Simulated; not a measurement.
# NbH (quintet): inputs that go wrong at distance Nb1–H2 = 1.401 Å

4 inputs are run for NbH (quintet) as typed; the log has to tell whether the result can be used and what must change.

The runs use an electronic-structure code, Gaussian basis; the settings change from run to run.

21 further runs of the same task are left out: 6 for a known fault of the program, 12 that didn't finish, 3 set aside as unsound or not needed. Runs told in other sessions of the task aren't counted.

## 1. What is computed

The geometry derives from a PBE0/def2-TZVP stationary point (not a proven minimum). One bond is set to the value named and the two fragments are kept rigid. No spin-orbit coupling is included. Elements past krypton take def2 core potentials.

2 atoms, charge 0, spin multiplicity 5.

Atoms are counted from 1 here; the program's logs count them from 0.

Bond lengths: Nb1–H2 1.401 Å.

## 2. Input 1

in.yaml reads:

```yaml
crystal:
  periodic: [false, false, false]
  atoms:
    - {symbol: Nb, position_ang: [0.000000, 0.000000, 0.000000]}
    - {symbol: H, position_ang: [0.000000, 0.000000, 1.401000]}
basis:
  gaussian: {orbitals: def2-TZVP}
magnetization: {spin_polarized: false, initial_magnetization: 4}
correlation: {method: fic_mrcisd_q, electrons: valence, active_space: {window: {electrons: 6, orbitals: 6}, states: [{multiplicity: 5, irrep: T2g, weights: [1]}]}}
```

Run with:

```
dft run in.yaml --threads 1 --pin off --events-out ev --progress --plain --max-ram 2393MiB
```

Output:

```text
Functional definition: HF
  name "HF"
  cite "Fock, Z. Phys. 61, 126 (1930) doi:10.1007/BF01340294"
  parent pbe
  exchange = exact_x
  correlation = 0
679 factors; integrals over basis functions are off by at most 1.7e-7 eV
mean field evaluation 1: about -1545.3263 eV, gradient 1.4e1 eV
mean field evaluation 2: about -1545.3296 eV, gradient 1.4e1 eV
mean field evaluation 4: about -1546.3621 eV, gradient 1.5e0 eV
mean field evaluation 8: about -1546.4145 eV, gradient 2.0e-1 eV
mean field evaluation 16: about -1544.3743 eV, gradient 4.4e0 eV
mean field evaluation 32: about -1546.1823 eV, gradient 1.6e-6 eV
mean field evaluation 64: about -1546.4091 eV, gradient 2.4e-1 eV
mean field evaluation 96: about -1546.4143 eV, gradient 6.3e-2 eV
mean field evaluation 128: about -1546.1823 eV, gradient 6.5e-5 eV
mean field evaluation 160: about -1546.4106 eV, gradient 3.3e-1 eV
mean field -1546.41558070 eV, -56.8297243928 hartree, gradient 2.0e-6 eV, S^2 6.000000; 15 other end points of the search recorded, 0 dependent functions left out
reference -1546.41558070 eV, -56.8297243928 hartree; 9, 5 occupied and 37, 41 virtual orbitals, 679 factors
Error: the irrep T2g is not accepted for these orbitals, which take A1, B1, B2, A2, or 1 to 4
```

Wall time 1.5 s (1 thread of Intel Xeon at 2.60GHz, shared host).

**Diagnosis.** The run stopped with an error. The symmetry label isn't among those of the (sub)group in which the program labels its orbitals. To mend it, name an irrep that the log lists.

## 3. Input 2

in.yaml reads:

```yaml
crystal:
  periodic: [false, false, false]
  atoms:
    - {symbol: Nb, position_ang: [0.000000, 0.000000, 0.000000]}
    - {symbol: H, position_ang: [0.000000, 0.000000, 1.401000]}
basis:
  gaussian: {orbitals: def2-mTZVP, point_charges: [{charge: -1.00, position_ang: [2.565, 0.958, -0.903]}]}
magnetization: {spin_polarized: false, initial_magnetization: 4}
correlation: {method: sc_nevpt2, electrons: valence, active_space: {window: {electrons: 6, orbitals: 6}, places: [1, 2]}}
scf: {lower_state_search: light}
```

Launched as before.

Output:

```text
Error: invalid value for `correlation.active_space`: name one of window, places and ras
```

It took 0.03 s on 1 thread of Intel Xeon at 2.60GHz, shared host.

**Diagnosis.** The run was refused. The active space is defined twice. Fix: keep one definition.

## 4. Input 3

in.yaml reads:

```yaml
crystal:
  periodic: [false, false, false]
  atoms:
    - {symbol: Nb, position_ang: [0.000000, 0.000000, 0.000000]}
    - {symbol: H, position_ang: [0.000000, 0.000000, 1.401000]}
basis:
  gaussian: {orbitals: def2-TZVP}
magnetization: {spin_polarized: false, initial_magnetization: 4}
correlation: {method: fic_mrcisd_q, electrons: all, active_space: {window: {electrons: 2, orbitals: 1}}}
```

Same command.

Output:

```text
Functional definition: HF
  name "HF"
  cite "Fock, Z. Phys. 61, 126 (1930) doi:10.1007/BF01340294"
  parent pbe
  exchange = exact_x
  correlation = 0
407 factors; integrals over basis functions are off by at most 1.1e-3 eV
mean field evaluation 1: about -1545.3264 eV, gradient 1.4e1 eV
mean field evaluation 2: about -1545.3296 eV, gradient 1.4e1 eV
mean field evaluation 4: about -1546.3621 eV, gradient 1.5e0 eV
mean field evaluation 8: about -1546.4106 eV, gradient 3.3e-1 eV
mean field evaluation 16: about -1546.4156 eV, gradient 1.7e-6 eV
mean field evaluation 32: about -1546.1823 eV, gradient 8.1e-4 eV
mean field evaluation 64: about -1546.2950 eV, gradient 1.6e0 eV
mean field evaluation 96: about -1546.4142 eV, gradient 6.7e-1 eV
mean field evaluation 128: about -1546.1823 eV, gradient 6.0e-4 eV
mean field evaluation 160: about -1546.1827 eV, gradient 1.4e-1 eV
mean field -1546.41557360 eV, -56.8297241316 hartree, gradient 1.7e-6 eV, S^2 6.000000; 15 other end points of the search recorded, 0 dependent functions left out
reference -1546.41557360 eV, -56.8297241316 hartree; 9, 5 occupied and 37, 41 virtual orbitals, 407 factors
Error: 2 electrons in 1 orbitals form no window around the highest filled level of the reference
```

Run time: 1.4 s. Hardware: 1 thread of Intel Xeon at 2.60GHz, shared host.

Diagnosis: The run stopped with an error. The active window can't be built from these electrons and orbitals. To mend it, choose counts that fit the spin, the electrons and the basis.

## 5. Input 4

in.yaml reads:

```yaml
crystal:
  periodic: [false, false, false]
  atoms:
    - {symbol: Nb, position_ang: [0.000000, 0.000000, 0.000000]}
    - {symbol: H, position_ang: [0.000000, 0.000000, 1.401000]}
basis:
  gaussian: {orbitals: def2-TZVP}
magnetization: {spin_polarized: false, initial_magnetization: 4}
correlation: {method: fic_mrcisd_q, electrons: outside_noble_gas, active_space: {window: {electrons: 12, orbitals: 14}}}
```

The command is unchanged.

Output:

```text
Functional definition: HF
  name "HF"
  cite "Fock, Z. Phys. 61, 126 (1930) doi:10.1007/BF01340294"
  parent pbe
  exchange = exact_x
  correlation = 0
407 factors; integrals over basis functions are off by at most 1.1e-3 eV
mean field evaluation 1: about -1545.3264 eV, gradient 1.4e1 eV
mean field evaluation 2: about -1545.3296 eV, gradient 1.4e1 eV
mean field evaluation 4: about -1546.3621 eV, gradient 1.5e0 eV
mean field evaluation 8: about -1546.4106 eV, gradient 3.3e-1 eV
mean field evaluation 16: about -1546.4156 eV, gradient 1.7e-6 eV
mean field evaluation 32: about -1546.1823 eV, gradient 8.1e-4 eV
mean field evaluation 64: about -1546.2950 eV, gradient 1.6e0 eV
mean field evaluation 96: about -1546.4142 eV, gradient 6.7e-1 eV
mean field evaluation 128: about -1546.1823 eV, gradient 6.0e-4 eV
mean field evaluation 160: about -1546.1827 eV, gradient 1.4e-1 eV
mean field -1546.41557360 eV, -56.8297241316 hartree, gradient 1.7e-6 eV, S^2 6.000000; 15 other end points of the search recorded, 0 dependent functions left out
reference -1546.41557360 eV, -56.8297241316 hartree; 9, 5 occupied and 37, 41 virtual orbitals, 407 factors
```

It took 99 s on 1 thread of Intel Xeon at 2.60GHz, shared host.

Diagnosis: The run was cut at its time limit. The job is too large for the time given. Cure: a smaller basis or space, or a lower level; a longer limit helps only where the log shows it near its end.

## 6. How the runs ended

| input | level | ended | cause | time |
| --- | --- | --- | --- | --- |
| 1 | MRCISD+Q(6,6)/def2-TZVP | stopped by an error | the symmetry label isn't among those of the (sub)group in which the program labels its orbitals | 1.5 s |
| 2 | NEVPT2(6,6)/def2-mTZVP | refused | the active space is defined twice | 0.03 s |
| 3 | MRCISD+Q(2,1)/def2-TZVP | stopped by an error | the active window can't be built from these electrons and orbitals | 1.4 s |
| 4 | MRCISD+Q(12,14)/def2-TZVP | cut at its time limit | the job is too large for the time given | 99 s |

2 stopped by an error, 1 refused, 1 cut at its time limit.
